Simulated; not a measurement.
# GeH₄ (singlet): correlated methods under varied settings at a displaced geometry (v2)

Aim: run GeH₄ (singlet) at one geometry under a spread of methods and options, and see what each costs and gives.

Method: the settings change from run to run; program: unnamed code, Gaussian basis.

11 further runs of the same task are left out: 4 that didn't finish, 7 set aside as unsound or not needed.

## (1) The geometry

The geometry is a PBE0/def2-TZVP stationary point (not a proven minimum) with its atoms shifted at random (size 0.100 Å). No spin-orbit coupling is included. The filled d shell of Ge may be among the frozen orbitals whatever the setting's name suggests; the logs give the count.

5 atoms, charge 0, spin multiplicity 1.

Atoms are counted from 1 here; the program's logs count them from 0.

Bond lengths: Ge1–H2 1.458 Å, Ge1–H3 1.602 Å, Ge1–H4 1.480 Å, Ge1–H5 1.584 Å. Angles: H2–Ge1–H3 107.9°, H2–Ge1–H4 108.8°, H2–Ge1–H5 121.0°, H3–Ge1–H4 105.5°, H3–Ge1–H5 106.5°, H4–Ge1–H5 106.1°.

## (2) CCSD on RHF/6-31G

Input file in.yaml:

```yaml
crystal:
  periodic: [false, false, false]
  atoms:
    - {symbol: Ge, position_ang: [0.004818, 0.002543, 0.000587]}
    - {symbol: H, position_ang: [0.724268, 0.898116, 0.898227]}
    - {symbol: H, position_ang: [-0.971322, -0.905528, 0.889661]}
    - {symbol: H, position_ang: [-0.884152, 0.807737, -0.867010]}
    - {symbol: H, position_ang: [0.784001, -0.983601, -0.963153]}
basis:
  gaussian: {orbitals: 6-31G}
magnetization: {spin_polarized: false}
correlation: {method: ccsd, electrons: valence, diis_vectors: 1}
```

Launch:

```
$ dft run in.yaml --threads 1 --pin off --events-out ev --progress --plain --max-ram 2393MiB
```

Standard output:

```text
Functional definition: HF
  name "HF"
  cite "Fock, Z. Phys. 61, 126 (1930) doi:10.1007/BF01340294"
  parent pbe
  exchange = exact_x
  correlation = 0
378 factors; integrals over basis functions are off by at most 4.4e-4 eV
mean field evaluation 1: about -56526.0741 eV, gradient 8.6e0 eV
mean field evaluation 2: about -56526.0763 eV, gradient 8.6e0 eV
mean field evaluation 4: about -56526.3912 eV, gradient 1.3e0 eV
mean field evaluation 8: about -56526.3939 eV, gradient 4.9e-7 eV
mean field evaluation 16: about -56526.3938 eV, gradient 9.5e-2 eV
mean field -56526.39385201 eV, -2077.3066590954 hartree, gradient 2.1e-6 eV, S^2 0.000000; 0 other end points of the search recorded, 0 dependent functions left out
9 core orbitals not correlated: weight in the atoms' cores, before any rotation towards them, 1.000 or more for the frozen orbitals, at most 0.000 for the correlated occupied ones
reference -56526.39385201 eV, -2077.3066590954 hartree; 9, 9 occupied and 19, 19 virtual orbitals, 378 factors
second order -5.98340193 eV of doubles, -0.00000000 eV of singles
cycle   1  -5.96265160 eV  change    2.1e-2 eV  update   6.0e-2
cycle   2  -6.25631916 eV  change   -2.9e-1 eV  update   2.2e-2
cycle   3  -6.24218476 eV  change    1.4e-2 eV  update   6.7e-3
cycle   4  -6.25674460 eV  change   -1.5e-2 eV  update   2.1e-3
cycle   5  -6.25515762 eV  change    1.6e-3 eV  update   8.9e-4
cycle   6  -6.25694185 eV  change   -1.8e-3 eV  update   4.0e-4
cycle   7  -6.25690293 eV  change    3.9e-5 eV  update   1.7e-4
cycle   8  -6.25715923 eV  change   -2.6e-4 eV  update   6.0e-5
cycle   9  -6.25714139 eV  change    1.8e-5 eV  update   2.7e-5
cycle  10  -6.25717791 eV  change   -3.7e-5 eV  update   1.3e-5
cycle  11  -6.25717838 eV  change   -4.6e-7 eV  update   6.0e-6
Total energy: -56532.65103038 eV, -2077.5366061594 hartree
```

It took 0.33 s on 1 thread of Intel Xeon 6975P-C, shared host.

From the report: correlation -6.2572 eV; T1 0.007; largest double amplitude 0.04.

## (3) CCSD(T) on UHF/STO-3G

Changes to in.yaml since step 2:

```diff
@@ -9,4 +9,5 @@
 basis:
-  gaussian: {orbitals: 6-31G}
-magnetization: {spin_polarized: false}
-correlation: {method: ccsd, electrons: valence, diis_vectors: 1}
+  gaussian: {orbitals: STO-3G}
+magnetization: {spin_polarized: true, initial_magnetization: 0}
+correlation: {method: ccsd_t, electrons: all}
+output: {forces: true}
```

Launched as before.

Standard output (excerpt; [...] marks lines left out):

```text
Functional definition: HF
  name "HF"
  cite "Fock, Z. Phys. 61, 126 (1930) doi:10.1007/BF01340294"
  parent pbe
[...]
232 factors; integrals over basis functions are off by at most 3.3e-5 eV
[...]
mean field -55894.00367022 eV, -2054.0667485642 hartree, gradient 2.2e-6 eV, S^2 0.000000; 1 other end points of the search recorded, 0 dependent functions left out
reference -55894.00367022 eV, -2054.0667485642 hartree; 18, 18 occupied and 4, 4 virtual orbitals, 232 factors
second order -1.25763802 eV of doubles, -0.00000000 eV of singles
cycle   1  -1.64286839 eV  change   -3.9e-1 eV  update   5.4e-2
[...]
cycle   9  -1.87120149 eV  change   -9.3e-7 eV  update   1.0e-6
perturbative correction -0.01541605 eV, -0.0005665295 hartree
[...]
Total energy: -55895.89028776 eV, -2054.1360804801 hartree
Atom 0 at     0.004818     0.002543     0.000587 Å, force    -1.446304    -2.093501    -0.256404 eV/Å
Atom 1 at     0.724268     0.898116     0.898227 Å, force     0.232041    -0.395008    -0.368262 eV/Å
Atom 2 at    -0.971322    -0.905528     0.889661 Å, force     1.468688     1.247095    -1.203324 eV/Å
Atom 3 at    -0.884152     0.807737    -0.867010 Å, force     0.406800    -0.232587     0.321093 eV/Å
Atom 4 at     0.784001    -0.983601    -0.963153 Å, force    -0.661225     1.474001     1.506897 eV/Å
Dipole moment:     0.071598     0.015391     0.004457 e Å
```

Run time: 0.81 s. Hardware: 1 thread of Intel Xeon 6975P-C, shared host.

From the report: ⟨S²⟩ of the determinant 0.000 (pure singlet: 0.00); correlation -1.8866 eV; T1 0.003; largest double amplitude 0.09.

## (4) HF/def2-SVP

Changes to in.yaml since step 3:

```diff
@@ -9,5 +9,5 @@
 basis:
-  gaussian: {orbitals: STO-3G}
-magnetization: {spin_polarized: true, initial_magnetization: 0}
-correlation: {method: ccsd_t, electrons: all}
-output: {forces: true}
+  gaussian: {orbitals: def2-SVP}
+magnetization: {spin_polarized: false}
+hamiltonian: {xc: hf}
+output: {orbitals: {seedname: orbitals}}
```

Launched as before.

Standard output:

```text
Functional definition: HF
  name "HF"
  cite "Fock, Z. Phys. 61, 126 (1930) doi:10.1007/BF01340294"
  parent pbe
  exchange = exact_x
  correlation = 0
523 factors; integrals over basis functions are off by at most 1.1e-3 eV
mean field evaluation 1: about -56528.6130 eV, gradient 9.9e0 eV
mean field evaluation 2: about -56528.6135 eV, gradient 9.9e0 eV
mean field evaluation 4: about -56529.0787 eV, gradient 1.7e0 eV
mean field evaluation 8: about -56529.0842 eV, gradient 7.6e-6 eV
mean field -56529.08415624 eV, -2077.4055259524 hartree, gradient 3.3e-5 eV, S^2 0.000000; 0 other end points of the search recorded, 0 dependent functions left out
reference -56529.08415624 eV, -2077.4055259524 hartree; 18, 18 occupied and 34, 34 virtual orbitals, 523 factors
Total energy: -56529.08415624 eV, -2077.4055259524 hartree
```

It took 0.24 s on 1 thread of Intel Xeon 6975P-C, shared host.

## (5) CCSD(T) on RHF/def2-SVP

Changes to in.yaml since step 4:

```diff
@@ -11,3 +11,2 @@
 magnetization: {spin_polarized: false}
-hamiltonian: {xc: hf}
-output: {orbitals: {seedname: orbitals}}
+correlation: {method: ccsd_t, electrons: outside_noble_gas}
```

Launched as before.

Standard output (excerpt; [...] marks lines left out):

```text
Functional definition: HF
  name "HF"
  cite "Fock, Z. Phys. 61, 126 (1930) doi:10.1007/BF01340294"
  parent pbe
[...]
523 factors; integrals over basis functions are off by at most 1.1e-3 eV
[...]
mean field -56529.08415624 eV, -2077.4055259524 hartree, gradient 1.5e-6 eV, S^2 0.000000; 0 other end points of the search recorded, 0 dependent functions left out
14 core orbitals not correlated: weight in the atoms' cores, before any rotation towards them, 0.999 or more for the frozen orbitals, at most 0.000 for the correlated occupied ones
reference -56529.08415624 eV, -2077.4055259524 hartree; 4, 4 occupied and 34, 34 virtual orbitals, 523 factors
second order -3.07964744 eV of doubles, -0.00000000 eV of singles
cycle   1  -3.66271374 eV  change   -5.8e-1 eV  update   5.4e-2
[...]
cycle   8  -3.87542456 eV  change    6.2e-7 eV  update   3.7e-6
perturbative correction -0.06778564 eV, -0.0024910765 hartree
Total energy: -56533.02736645 eV, -2077.5504362547 hartree
```

Run time: 0.42 s. Hardware: 1 thread of Intel Xeon 6975P-C, shared host.

From the report: correlation -3.9432 eV; T1 0.010; largest double amplitude 0.03.

## (6) CISDTQ/STO-3G

Changes to in.yaml since step 5:

```diff
@@ -9,4 +9,5 @@
 basis:
-  gaussian: {orbitals: def2-SVP}
-magnetization: {spin_polarized: false}
-correlation: {method: ccsd_t, electrons: outside_noble_gas}
+  gaussian: {orbitals: STO-3G}
+correlation: {active_space: {ras: {orbitals: [4, 0, 4], electrons: 8, max_holes: 4, max_particles: 4}, fixed_orbitals: true}}
+accuracy: high
+output: {forces: true}
```

The command is unchanged.

Standard output (excerpt; [...] marks lines left out):

```text
Functional definition: HF
  name "HF"
  cite "Fock, Z. Phys. 61, 126 (1930) doi:10.1007/BF01340294"
  parent pbe
[...]
286 factors; integrals over basis functions are off by at most 4.3e-8 eV
[...]
mean field -55894.00377248 eV, -2054.0667523222 hartree, gradient 3.4e-8 eV, S^2 0.000000; 0 other end points of the search recorded, 0 dependent functions left out
reference -55894.00377248 eV, -2054.0667523222 hartree; 18, 18 occupied and 4, 4 virtual orbitals, 286 factors
state -55895.26215916 eV, -2054.1129971798 hartree
[...]
Total energy: -55895.26215916 eV, -2054.1129971798 hartree
Atom 0 at     0.004818     0.002543     0.000587 Å, force    -0.689573    -0.582234    -0.018133 eV/Å
Atom 1 at     0.724268     0.898116     0.898227 Å, force    -0.099470    -0.984526    -0.758722 eV/Å
Atom 2 at    -0.971322    -0.905528     0.889661 Å, force     0.942987     0.841417    -0.830670 eV/Å
Atom 3 at    -0.884152     0.807737    -0.867010 Å, force     0.352446    -0.480929     0.351406 eV/Å
Atom 4 at     0.784001    -0.983601    -0.963153 Å, force    -0.506390     1.206271     1.256118 eV/Å
Dipole moment:     0.060008     0.002213     0.001447 e Å
```

It took 0.33 s on 1 thread of Intel Xeon 6975P-C, shared host.

From the report: 3,355 determinants.

## (7) CCSDT on RHF/def2-mTZVP

Changes to in.yaml since step 6:

```diff
@@ -9,4 +9,5 @@
 basis:
-  gaussian: {orbitals: STO-3G}
-correlation: {active_space: {ras: {orbitals: [4, 0, 4], electrons: 8, max_holes: 4, max_particles: 4}, fixed_orbitals: true}}
+  gaussian: {orbitals: def2-mTZVP}
+magnetization: {spin_polarized: false}
+correlation: {method: ccsdt, electrons: outside_noble_gas}
 accuracy: high
```

Launched as before.

Standard output (excerpt; [...] marks lines left out):

```text
Functional definition: HF
  name "HF"
  cite "Fock, Z. Phys. 61, 126 (1930) doi:10.1007/BF01340294"
  parent pbe
[...]
902 factors; integrals over basis functions are off by at most 4.4e-9 eV
[...]
mean field -56536.01006610 eV, -2077.6600484453 hartree, gradient 2.1e-8 eV, S^2 0.000000; 0 other end points of the search recorded, 0 dependent functions left out
14 core orbitals not correlated: weight in the atoms' cores, before any rotation towards them, 0.999 or more for the frozen orbitals, at most 0.000 for the correlated occupied ones
reference -56536.01006610 eV, -2077.6600484453 hartree; 4, 4 occupied and 30, 30 virtual orbitals, 902 factors
second order -2.39600755 eV of doubles, -0.00000000 eV of singles
cycle   1  -2.86577961 eV  change   -4.7e-1 eV  update   6.1e-2
[...]
cycle  18  -3.17352132 eV  change  -3.8e-10 eV  update  4.4e-10
[...]
Total energy: -56539.18358742 eV, -2077.7766732026 hartree
Atom 0 at     0.004818     0.002543     0.000587 Å, force    -0.999799    -2.572587    -0.316255 eV/Å
Atom 1 at     0.724268     0.898116     0.898227 Å, force     1.234243     0.957889     0.991261 eV/Å
Atom 2 at    -0.971322    -0.905528     0.889661 Å, force     0.487871     0.344513    -0.325845 eV/Å
Atom 3 at    -0.884152     0.807737    -0.867010 Å, force    -0.792812     0.832131    -0.840683 eV/Å
Atom 4 at     0.784001    -0.983601    -0.963153 Å, force     0.070497     0.438054     0.491522 eV/Å
Dipole moment:     0.075667     0.052345     0.005077 e Å
```

It took 7 s on 1 thread of Intel Xeon 6975P-C, shared host.

From the report: correlation -3.1735 eV; T1 0.014; largest double amplitude 0.05.

## (8) All runs side by side

```csv
level,correlated,functions,energy (eV),time
CCSD on RHF/6-31G,valence,37,-56532.6510,0.33 s
CCSD(T) on UHF/STO-3G,all,22,-55895.8903,0.81 s
HF/def2-SVP,,52,-56529.0842,0.24 s
CCSD(T) on RHF/def2-SVP,outside noble gas,52,-56533.0274,0.42 s
CISDTQ/STO-3G,outside noble gas,22,-55895.2622,0.33 s
CCSDT on RHF/def2-mTZVP,outside noble gas,48,-56539.1836,7 s
```

## (9) Outcome

| quantity | value |
| --- | --- |
| runs | 6 |
| quickest | HF/def2-SVP, 0.24 s |
| slowest | CCSDT on RHF/def2-mTZVP, 7 s |

Total energies in different bases, with other cores or another treatment of relativity can't be set against each other. CCSDT on RHF/def2-mTZVP took 29 times as long as HF/def2-SVP; the jobs differ in more than the method.
